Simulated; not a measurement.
# C₅H₁₁NO: one molecule under many settings

How do the results and run time of C₅H₁₁NO respond when the settings are drawn wide?

The runs use an electronic-structure code, Gaussian basis; the settings change from run to run.

### Step 1. The relaxed structure

The structure was relaxed beforehand with PBE0-D4 in a triple-zeta def2 set.

SMILES `CCCCC(N)=O`, 18 atoms, charge 0, spin multiplicity 1.

Atoms are counted from 1 here; the program's logs count them from 0.

Bond lengths: C1–C2 1.519 Å, C1–H8 1.094 Å, C1–H9 1.093 Å, C1–H10 1.092 Å, C2–C3 1.519 Å, C2–H11 1.097 Å, C2–H12 1.097 Å, C3–C4 1.517 Å, C3–H13 1.093 Å, C3–H14 1.096 Å, C4–C5 1.515 Å, C4–H15 1.097 Å, C4–H16 1.095 Å, C5–N6 1.357 Å, C5–O7 1.213 Å, N6–H17 1.005 Å, N6–H18 1.002 Å. Angles: C2–C1–H8 111.1°, C2–C1–H9 111.0°, C2–C1–H10 111.6°, H8–C1–H9 107.4°, H8–C1–H10 107.7°, H9–C1–H10 107.8°, C1–C2–C3 112.7°, C1–C2–H11 109.6°, C1–C2–H12 109.6°, C3–C2–H11 109.6°, C3–C2–H12 109.2°, H11–C2–H12 106.0°, C2–C3–C4 112.8°, C2–C3–H13 110.3°, C2–C3–H14 109.7°, C4–C3–H13 108.5°, C4–C3–H14 109.3°, H13–C3–H14 105.9° and more.

### Step 2. PBEsol/def2-SVP

This run has D3(BJ) with three-body dispersion.

File in.yaml:

```yaml
crystal:
  periodic: [false, false, false]
  atoms:
    - {symbol: C, position_ang: [2.049652, -1.513419, -1.328629]}
    - {symbol: C, position_ang: [0.973038, -1.310967, -0.276909]}
    - {symbol: C, position_ang: [0.349752, 0.073172, -0.334572]}
    - {symbol: C, position_ang: [-0.731719, 0.275385, 0.710020]}
    - {symbol: C, position_ang: [-1.249369, 1.698638, 0.747615]}
    - {symbol: N, position_ang: [-2.542426, 1.831146, 1.138820]}
    - {symbol: O, position_ang: [-0.559564, 2.657024, 0.471692]}
    - {symbol: H, position_ang: [1.643367, -1.389345, -2.336283]}
    - {symbol: H, position_ang: [2.856700, -0.785618, -1.208782]}
    - {symbol: H, position_ang: [2.488910, -2.511661, -1.267795]}
    - {symbol: H, position_ang: [0.192235, -2.071205, -0.399647]}
    - {symbol: H, position_ang: [1.397924, -1.473355, 0.720822]}
    - {symbol: H, position_ang: [1.115412, 0.840888, -0.195369]}
    - {symbol: H, position_ang: [-0.071912, 0.246709, -1.330958]}
    - {symbol: H, position_ang: [-0.327204, 0.062576, 1.707665]}
    - {symbol: H, position_ang: [-1.557417, -0.427715, 0.556834]}
    - {symbol: H, position_ang: [-2.919017, 2.757230, 1.242664]}
    - {symbol: H, position_ang: [-3.108364, 1.040517, 1.382811]}
basis:
  gaussian: {orbitals: def2-SVP}
hamiltonian: {xc: {name: PBEsol}, dispersion: d3bjatm}
```

On the command line:

```bash
$ dft run in.yaml --threads 2 --pin off --events-out ev --progress --plain --max-ram 32768MiB --backend cpu
```

Standard output:

```text
Functional definition: PBEsol
  name "PBEsol"
  cite "Perdew et al., Phys. Rev. Lett. 100, 136406 (2008) doi:10.1103/PhysRevLett.100.136406"
  cite "Perdew, Burke & Ernzerhof, Phys. Rev. Lett. 77, 3865 (1996) doi:10.1103/PhysRevLett.77.3865"
  parent pbesol
  exchange = pbesol_x
  correlation = pbesol_c
1743 factors; their error is unknown
mean field evaluation 1: about -8830.9855 eV, gradient 8.7e1 eV
mean field evaluation 2: about -8804.4991 eV, gradient 1.4e2 eV
mean field evaluation 4: about -8848.5678 eV, gradient 1.3e1 eV
mean field evaluation 8: about -8848.8735 eV, gradient 2.2e-1 eV
mean field evaluation 16: about -8848.7854 eV, gradient 7.7e-4 eV
mean field -8848.78538283 eV, -325.1868648967 hartree, gradient 3.1e-5 eV, S^2 0.000000; 0 other end points of the search recorded, 0 dependent functions left out
reference -8848.78542212 eV, -325.1868663408 hartree; 28, 28 occupied and 125, 125 virtual orbitals, 1743 factors
Total energy: -8848.92738788 eV, -325.1920834862 hartree
```

Run time: 2.6 s. Hardware: 2 threads of AMD EPYC 7R13, shared host.

### Step 3. wB97X/cc-pVTZ-DK

This run has multiplicity 3, relativity set to none.

Edit in.yaml of step 2 so:

```diff
@@ -22,3 +22,5 @@
 basis:
-  gaussian: {orbitals: def2-SVP}
-hamiltonian: {xc: {name: PBEsol}, dispersion: d3bjatm}
+  gaussian: {orbitals: cc-pVTZ-DK}
+magnetization: {spin_polarized: true, initial_magnetization: 2}
+hamiltonian: {xc: {name: wB97X}, pseudopotentials: {relativity: none}}
+output: {forces: true}
```

On the command line:

```bash
$ dft run in.yaml --threads 2 --pin off --events-out ev --progress --plain --max-ram 32768MiB --backend cuda --devices 0, --max-vram 18GiB
```

Standard output:

```text
Functional definition: wB97X
  name "wB97X"
  cite "Chai & Head-Gordon, J. Chem. Phys. 128, 084106 (2008) doi:10.1063/1.2834918"
  cite "Becke, J. Chem. Phys. 107, 8554 (1997) doi:10.1063/1.475007"
  parameter omega = 0.3/bohr
  parameter cx = 0.157706
  parameter cx1 = 0.726479
  parameter cx2 = 1.04760
  parameter cx3 = -5.70635
  parameter cx4 = 13.2794
  parameter css1 = -4.33879
  parameter css2 = 18.2308
  parameter css3 = -31.7430
  parameter css4 = 17.2901
  parameter cos1 = 2.37031
  parameter cos2 = -11.3995
  parameter cos3 = 6.58405
  parameter cos4 = -3.78132
  # The coefficients of nought are those of the uniform gas.
  exchange = spin_sum(e_x_unif_sr(omega)*poly(b97_u_x, 1 - cx, cx1, cx2, cx3, cx4)) + cx*exact_x_sr(omega)
      + exact_x_lr(omega)
  correlation = spin_sum(e_c_pw_same_spin*poly(b97_u_same, 1, css1, css2, css3, css4))
      + integral(e_c_pw_opposite_spin*poly(b97_u_opposite, 1, cos1, cos2, cos3, cos4))
1830 factors; their error is unknown
480 factors; integrals over basis functions are off by at most 7.9e-6 eV
mean field evaluation 1: about -8890.7945 eV, gradient 3.9e1 eV
mean field evaluation 2: about -8894.4625 eV, gradient 2.9e1 eV
mean field evaluation 4: about -8897.7546 eV, gradient 2.1e0 eV
mean field evaluation 8: about -8897.8153 eV, gradient 2.8e-1 eV
mean field evaluation 16: about -8897.7900 eV, gradient 2.0e-2 eV
mean field evaluation 32: about -8897.7900 eV, gradient 5.7e-5 eV
mean field -8897.79004610 eV, -326.9877530553 hartree, gradient 2.3e-6 eV, S^2 2.006827; 2 other end points of the search recorded, 0 dependent functions left out
the calculation of the forces begins
reference -8897.79000907 eV, -326.9877516946 hartree; 29, 27 occupied and 335, 337 virtual orbitals, 1830 factors
WARN: the results are in doubt because the basis set is contracted for relativity, which is off
Total energy: -8897.79000907 eV, -326.9877516946 hartree
Atom 0 at     2.049652    -1.513419    -1.328629 Å, force     0.113680    -0.044645    -0.117390 eV/Å
Atom 1 at     0.973038    -1.310967    -0.276909 Å, force     0.033211    -0.102639     0.147882 eV/Å
Atom 2 at     0.349752     0.073172    -0.334572 Å, force     0.017546    -0.075691    -0.177295 eV/Å
Atom 3 at    -0.731719     0.275385     0.710020 Å, force     0.636764     0.712871     0.267841 eV/Å
Atom 4 at    -1.249369     1.698638     0.747615 Å, force    -3.260293    -7.943446     0.684315 eV/Å
Atom 5 at    -2.542426     1.831146     1.138820 Å, force    -2.523619     1.324492     0.758774 eV/Å
Atom 6 at    -0.559564     2.657024     0.471692 Å, force     4.677153     6.430562    -1.688409 eV/Å
Atom 7 at     1.643367    -1.389345    -2.336283 Å, force     0.016306    -0.005734     0.046526 eV/Å
Atom 8 at     2.856700    -0.785618    -1.208782 Å, force    -0.033886    -0.032810    -0.000426 eV/Å
Atom 9 at     2.488910    -2.511661    -1.267795 Å, force    -0.018177     0.054977    -0.006661 eV/Å
Atom 10 at     0.192235    -2.071205    -0.399647 Å, force     0.018937     0.064186    -0.001980 eV/Å
Atom 11 at     1.397924    -1.473355     0.720822 Å, force    -0.027792     0.009585    -0.066784 eV/Å
Atom 12 at     1.115412     0.840888    -0.195369 Å, force     0.106919    -0.064733    -0.016797 eV/Å
Atom 13 at    -0.071912     0.246709    -1.330958 Å, force     0.001827    -0.006011     0.051215 eV/Å
Atom 14 at    -0.327204     0.062576     1.707665 Å, force     0.261078    -0.422085     0.172631 eV/Å
Atom 15 at    -1.557417    -0.427715     0.556834 Å, force    -0.145035     0.248346    -0.107331 eV/Å
Atom 16 at    -2.919017     2.757230     1.242664 Å, force    -0.132661    -0.336459     0.111863 eV/Å
Atom 17 at    -3.108364     1.040517     1.382811 Å, force     0.258043     0.189234    -0.057974 eV/Å
Dipole moment:    -0.302143    -0.204017     0.115768 e Å
In doubt: the basis set is contracted for relativity, which is off
```

It took 30 s on 1 × H100 (card shared with other runs) with 2 threads of AMD EPYC 7R13, shared host; peak host memory 1.1 GiB.

Largest force 8.614 eV/Å, dipole 1.84 D, ⟨S²⟩ 2.007. The log holds a warning on this run.

### Step 4. B97/def2-TZVP

This run has atoms shaken by 0.03 Å, relativity set to none.

File in.yaml:

```yaml
crystal:
  periodic: [false, false, false]
  atoms:
    - {symbol: C, position_ang: [2.088566, -1.493808, -1.346279]}
    - {symbol: C, position_ang: [0.969445, -1.265365, -0.288823]}
    - {symbol: C, position_ang: [0.300408, 0.047498, -0.317142]}
    - {symbol: C, position_ang: [-0.721153, 0.268834, 0.751191]}
    - {symbol: C, position_ang: [-1.279138, 1.674430, 0.766225]}
    - {symbol: N, position_ang: [-2.554431, 1.780469, 1.130830]}
    - {symbol: O, position_ang: [-0.504887, 2.648570, 0.433347]}
    - {symbol: H, position_ang: [1.608518, -1.430539, -2.292503]}
    - {symbol: H, position_ang: [2.833155, -0.741344, -1.230346]}
    - {symbol: H, position_ang: [2.426335, -2.509645, -1.262642]}
    - {symbol: H, position_ang: [0.194105, -2.065331, -0.407530]}
    - {symbol: H, position_ang: [1.367598, -1.446445, 0.801619]}
    - {symbol: H, position_ang: [1.188312, 0.807980, -0.195890]}
    - {symbol: H, position_ang: [-0.015541, 0.255688, -1.319921]}
    - {symbol: H, position_ang: [-0.388757, 0.030106, 1.742803]}
    - {symbol: H, position_ang: [-1.497586, -0.410759, 0.536661]}
    - {symbol: H, position_ang: [-2.946053, 2.774759, 1.261698]}
    - {symbol: H, position_ang: [-3.110050, 1.025940, 1.376554]}
basis:
  gaussian: {orbitals: def2-TZVP}
hamiltonian: {xc: {name: B97}, pseudopotentials: {relativity: none}}
output: {forces: true}
```

The command is unchanged.

Standard output:

```text
Functional definition: B97
  name "B97"
  cite "Becke, J. Chem. Phys. 107, 8554 (1997) doi:10.1063/1.475007"
  parameter cx = 0.1943
  parameter cx0 = 0.8094
  parameter cx1 = 0.5073
  parameter cx2 = 0.7481
  parameter css0 = 0.1737
  parameter css1 = 2.3487
  parameter css2 = -2.4868
  parameter cos0 = 0.9454
  parameter cos1 = 0.7471
  parameter cos2 = -4.5961
  exchange = spin_sum(e_x_unif_s*poly(b97_u_x, cx0, cx1, cx2)) + cx*exact_x
  correlation = spin_sum(e_c_pw_same_spin*poly(b97_u_same, css0, css1, css2))
      + integral(e_c_pw_opposite_spin*poly(b97_u_opposite, cos0, cos1, cos2))
1690 factors; their error is unknown
mean field evaluation 1: about -8885.1903 eV, gradient 8.9e1 eV
mean field evaluation 2: about -8869.1363 eV, gradient 1.2e2 eV
mean field evaluation 4: about -8901.8349 eV, gradient 8.7e0 eV
mean field evaluation 8: about -8901.9813 eV, gradient 1.6e-1 eV
mean field evaluation 16: about -8901.9551 eV, gradient 1.0e-2 eV
mean field -8901.95513245 eV, -327.1408171556 hartree, gradient 2.8e-5 eV, S^2 0.000000; 0 other end points of the search recorded, 0 dependent functions left out
the calculation of the forces begins
reference -8901.95516294 eV, -327.1408182760 hartree; 28, 28 occupied and 255, 255 virtual orbitals, 1690 factors
Total energy: -8901.95516294 eV, -327.1408182760 hartree
Atom 0 at     2.088566    -1.493808    -1.346279 Å, force    -1.859352    -0.089076     1.371532 eV/Å
Atom 1 at     0.969445    -1.265365    -0.288823 Å, force     0.477684    -2.640745     1.936808 eV/Å
Atom 2 at     0.300408     0.047498    -0.317142 Å, force     3.490708     2.538696     0.253419 eV/Å
Atom 3 at    -0.721153     0.268834     0.751191 Å, force    -0.263024     0.656437    -0.652549 eV/Å
Atom 4 at    -1.279138     1.674430     0.766225 Å, force     3.845639     2.411608    -1.468328 eV/Å
Atom 5 at    -2.554431     1.780469     1.130830 Å, force    -0.588194     4.613624     0.077135 eV/Å
Atom 6 at    -0.504887     2.648570     0.433347 Å, force    -3.067760    -2.576747     1.298649 eV/Å
Atom 7 at     1.608518    -1.430539    -2.292503 Å, force    -0.193426     0.330805    -1.202023 eV/Å
Atom 8 at     2.833155    -0.741344    -1.230346 Å, force     0.932574     0.366817    -0.096090 eV/Å
Atom 9 at     2.426335    -2.509645    -1.262642 Å, force     0.717754    -0.394061     0.167062 eV/Å
Atom 10 at     0.194105    -2.065331    -0.407530 Å, force     0.477329     0.225499    -0.025437 eV/Å
Atom 11 at     1.367598    -1.446445     0.801619 Å, force    -0.392157     0.236450    -1.813071 eV/Å
Atom 12 at     1.188312     0.807980    -0.195890 Å, force    -1.681811    -0.861101    -0.011803 eV/Å
Atom 13 at    -0.015541     0.255688    -1.319921 Å, force    -0.881615     0.223018    -0.589090 eV/Å
Atom 14 at    -0.388757     0.030106     1.742803 Å, force     0.594029    -0.139241     0.644557 eV/Å
Atom 15 at    -1.497586    -0.410759     0.536661 Å, force    -1.431343    -1.039085    -0.038454 eV/Å
Atom 16 at    -2.946053     2.774759     1.261698 Å, force     0.818290    -2.332353    -0.342779 eV/Å
Atom 17 at    -3.110050     1.025940     1.376554 Å, force    -0.995324    -1.530543     0.490464 eV/Å
Dipole moment:    -0.662577    -0.505780     0.256848 e Å
```

Run time: 10 s. Hardware: 1 × H100 (card shared with other runs) with 2 threads of AMD EPYC 7R13, shared host; peak host memory 0.92 GiB.

Largest force 4.771 eV/Å, dipole 4.19 D.

### Step 5. CCSD(T)/def2-SVPD

This run has 1 DIIS vectors.

File in.yaml:

```yaml
crystal:
  periodic: [false, false, false]
  atoms:
    - {symbol: C, position_ang: [2.049652, -1.513419, -1.328629]}
    - {symbol: C, position_ang: [0.973038, -1.310967, -0.276909]}
    - {symbol: C, position_ang: [0.349752, 0.073172, -0.334572]}
    - {symbol: C, position_ang: [-0.731719, 0.275385, 0.710020]}
    - {symbol: C, position_ang: [-1.249369, 1.698638, 0.747615]}
    - {symbol: N, position_ang: [-2.542426, 1.831146, 1.138820]}
    - {symbol: O, position_ang: [-0.559564, 2.657024, 0.471692]}
    - {symbol: H, position_ang: [1.643367, -1.389345, -2.336283]}
    - {symbol: H, position_ang: [2.856700, -0.785618, -1.208782]}
    - {symbol: H, position_ang: [2.488910, -2.511661, -1.267795]}
    - {symbol: H, position_ang: [0.192235, -2.071205, -0.399647]}
    - {symbol: H, position_ang: [1.397924, -1.473355, 0.720822]}
    - {symbol: H, position_ang: [1.115412, 0.840888, -0.195369]}
    - {symbol: H, position_ang: [-0.071912, 0.246709, -1.330958]}
    - {symbol: H, position_ang: [-0.327204, 0.062576, 1.707665]}
    - {symbol: H, position_ang: [-1.557417, -0.427715, 0.556834]}
    - {symbol: H, position_ang: [-2.919017, 2.757230, 1.242664]}
    - {symbol: H, position_ang: [-3.108364, 1.040517, 1.382811]}
basis:
  gaussian: {orbitals: def2-SVPD}
hamiltonian: {xc: {name: HF}}
correlation: {method: ccsd_t, diis_vectors: 1}
```

Launched as before.

Standard output:

```text
Functional definition: HF
  name "HF"
  cite "Fock, Z. Phys. 61, 126 (1930) doi:10.1007/BF01340294"
  parent pbe
  exchange = exact_x
  correlation = 0
2295 factors; integrals over basis functions are off by at most 9.0e-4 eV
mean field evaluation 1: about -8833.6581 eV, gradient 4.9e1 eV
mean field evaluation 2: about -8834.1780 eV, gradient 4.9e1 eV
mean field evaluation 4: about -8839.8782 eV, gradient 6.6e0 eV
mean field evaluation 8: about -8840.0117 eV, gradient 5.3e-1 eV
mean field evaluation 16: about -8840.0134 eV, gradient 2.0e-6 eV
mean field -8840.01337250 eV, -324.8644994629 hartree, gradient 2.0e-6 eV, S^2 0.000000; 0 other end points of the search recorded, 0 dependent functions left out
7 core orbitals not correlated: weight in the atoms' cores, before any rotation towards them, 1.000 or more for the frozen orbitals, at most 0.000 for the correlated occupied ones
reference -8840.01337250 eV, -324.8644994629 hartree; 21, 21 occupied and 203, 203 virtual orbitals, 2295 factors
second order -29.94510024 eV of doubles, -0.00000000 eV of singles
cycle   1  -30.78825957 eV  change   -8.4e-1 eV  update   1.3e-1
cycle   2  -31.54848099 eV  change   -7.6e-1 eV  update   3.8e-2
cycle   3  -31.62481269 eV  change   -7.6e-2 eV  update   2.1e-2
cycle   4  -31.71895527 eV  change   -9.4e-2 eV  update   8.3e-3
cycle   5  -31.73340558 eV  change   -1.4e-2 eV  update   4.9e-3
cycle   6  -31.74324825 eV  change   -9.8e-3 eV  update   1.9e-3
cycle   7  -31.74437170 eV  change   -1.1e-3 eV  update   1.3e-3
cycle   8  -31.74694330 eV  change   -2.6e-3 eV  update   6.6e-4
cycle   9  -31.74762986 eV  change   -6.9e-4 eV  update   3.8e-4
cycle  10  -31.74774542 eV  change   -1.2e-4 eV  update   1.7e-4
cycle  11  -31.74781519 eV  change   -7.0e-5 eV  update   9.7e-5
cycle  12  -31.74787187 eV  change   -5.7e-5 eV  update   4.6e-5
cycle  13  -31.74789800 eV  change   -2.6e-5 eV  update   2.3e-5
perturbative correction -1.11823295 eV, -0.0410943030 hartree
Total energy: -8872.87950345 eV, -326.0723074979 hartree
```

Wall time 17 s (1 × H100 (card shared with other runs) with 2 threads of AMD EPYC 7R13, shared host).

T1 0.013.

### Step 6. B3LYP5/def2-SVPD

Options: atoms shaken by 0.15 Å, high accuracy, the search for lower states set to light.

File in.yaml:

```yaml
crystal:
  periodic: [false, false, false]
  atoms:
    - {symbol: C, position_ang: [1.972192, -1.590679, -1.281891]}
    - {symbol: C, position_ang: [0.733957, -1.316134, -0.289021]}
    - {symbol: C, position_ang: [0.441332, -0.082315, -0.392126]}
    - {symbol: C, position_ang: [-0.690327, 0.335726, 0.478644]}
    - {symbol: C, position_ang: [-1.190235, 1.919416, 1.043443]}
    - {symbol: N, position_ang: [-2.651663, 1.688050, 0.879851]}
    - {symbol: O, position_ang: [-0.753317, 2.661499, 0.551309]}
    - {symbol: H, position_ang: [1.554356, -1.274330, -2.165439]}
    - {symbol: H, position_ang: [2.996205, -0.709934, -1.235030]}
    - {symbol: H, position_ang: [2.208232, -2.838609, -1.394308]}
    - {symbol: H, position_ang: [0.020585, -2.104505, -0.414635]}
    - {symbol: H, position_ang: [1.306638, -1.217544, 0.966373]}
    - {symbol: H, position_ang: [1.203226, 0.860906, 0.041831]}
    - {symbol: H, position_ang: [0.083962, 0.338470, -1.189285]}
    - {symbol: H, position_ang: [-0.372154, 0.062338, 1.683648]}
    - {symbol: H, position_ang: [-1.561494, -0.353148, 0.684892]}
    - {symbol: H, position_ang: [-2.918332, 2.361691, 1.163360]}
    - {symbol: H, position_ang: [-3.111416, 0.860014, 1.519100]}
basis:
  gaussian: {orbitals: def2-SVPD}
hamiltonian: {xc: {name: B3LYP5}}
accuracy: high
scf: {lower_state_search: light}
output: {forces: true}
```

On the command line:

```bash
$ dft run in.yaml --threads 2 --pin off --events-out ev --progress --plain --max-ram 32768MiB --backend cpu
```

Standard output:

```text
Functional definition: B3LYP5
  name "B3LYP5"
  cite "Stephens, Devlin, Chabalowski & Frisch, J. Phys. Chem. 98, 11623 (1994) doi:10.1021/j100096a001"
  cite "Becke, Phys. Rev. A 38, 3098 (1988) doi:10.1103/PhysRevA.38.3098"
  cite "Lee, Yang & Parr, Phys. Rev. B 37, 785 (1988) doi:10.1103/PhysRevB.37.785"
  cite "Vosko, Wilk & Nusair, Can. J. Phys. 58, 1200 (1980) doi:10.1139/p80-159"
  parameter a0 = 0.2
  parameter ax = 0.72
  parameter ac = 0.81
  exchange = (1 - a0 - ax)*slater_x + ax*b88_x + a0*exact_x
  correlation = (1 - ac)*vwn5_c + ac*lyp_c
4778 factors; integrals over basis functions are off by at most 3.9e-9 eV
mean field evaluation 1: about -8856.8876 eV, gradient 9.3e1 eV
mean field evaluation 2: about -8821.1557 eV, gradient 1.5e2 eV
mean field evaluation 4: about -8875.8006 eV, gradient 1.2e1 eV
mean field evaluation 8: about -8876.4227 eV, gradient 1.2e0 eV
mean field evaluation 16: about -8876.4256 eV, gradient 4.3e-4 eV
mean field -8876.42562418 eV, -326.2026250314 hartree, gradient 2.5e-8 eV, S^2 0.000000; 0 other end points of the search recorded, 0 dependent functions left out
the calculation of the forces begins
reference -8876.42567883 eV, -326.2026270396 hartree; 28, 28 occupied and 203, 203 virtual orbitals, 4778 factors
Total energy: -8876.42567883 eV, -326.2026270396 hartree
Atom 0 at     1.972192    -1.590679    -1.281891 Å, force     2.441652    -1.650188     2.018098 eV/Å
Atom 1 at     0.733957    -1.316134    -0.289021 Å, force     9.573843    -9.541085     3.874840 eV/Å
Atom 2 at     0.441332    -0.082315    -0.392126 Å, force    -1.641657    13.875467     5.263881 eV/Å
Atom 3 at    -0.690327     0.335726     0.478644 Å, force    -1.048386    -1.585084     8.928304 eV/Å
Atom 4 at    -1.190235     1.919416     1.043443 Å, force   -16.604431   -32.244039     9.368883 eV/Å
Atom 5 at    -2.651663     1.688050     0.879851 Å, force     6.626162   -21.716764    -3.774388 eV/Å
Atom 6 at    -0.753317     2.661499     0.551309 Å, force    17.297379    30.606419   -15.162904 eV/Å
Atom 7 at     1.554356    -1.274330    -2.165439 Å, force    -0.907770     0.391241    -3.023561 eV/Å
Atom 8 at     2.996205    -0.709934    -1.235030 Å, force    -2.916778    -3.151841     0.524516 eV/Å
Atom 9 at     2.208232    -2.838609    -1.394308 Å, force    -0.043839     3.697699     0.435403 eV/Å
Atom 10 at     0.020585    -2.104505    -0.414635 Å, force    -0.811539    -0.485255     0.218218 eV/Å
Atom 11 at     1.306638    -1.217544     0.966373 Å, force    -1.910857    -1.674274    -3.161369 eV/Å
Atom 12 at     1.203226     0.860906     0.041831 Å, force    -0.899603    -2.884193    -1.613095 eV/Å
Atom 13 at     0.083962     0.338470    -1.189285 Å, force    -1.393552     1.879428    -6.413116 eV/Å
Atom 14 at    -0.372154     0.062338     1.683648 Å, force     0.245113     0.030147    -2.310717 eV/Å
Atom 15 at    -1.561494    -0.353148     0.684892 Å, force     0.294316     0.586950    -1.535572 eV/Å
Atom 16 at    -2.918332     2.361691     1.163360 Å, force    -9.959177    21.252146     8.392701 eV/Å
Atom 17 at    -3.111416     0.860014     1.519100 Å, force     1.659124     2.613227    -2.030119 eV/Å
Dipole moment:    -0.290443    -0.103427     0.242410 e Å
```

It took 38 s on 2 threads of AMD EPYC 7R13, shared host; peak memory 1.9 GiB.

Largest force 38.287 eV/Å, dipole 1.88 D.

[end of part 1 of 2]
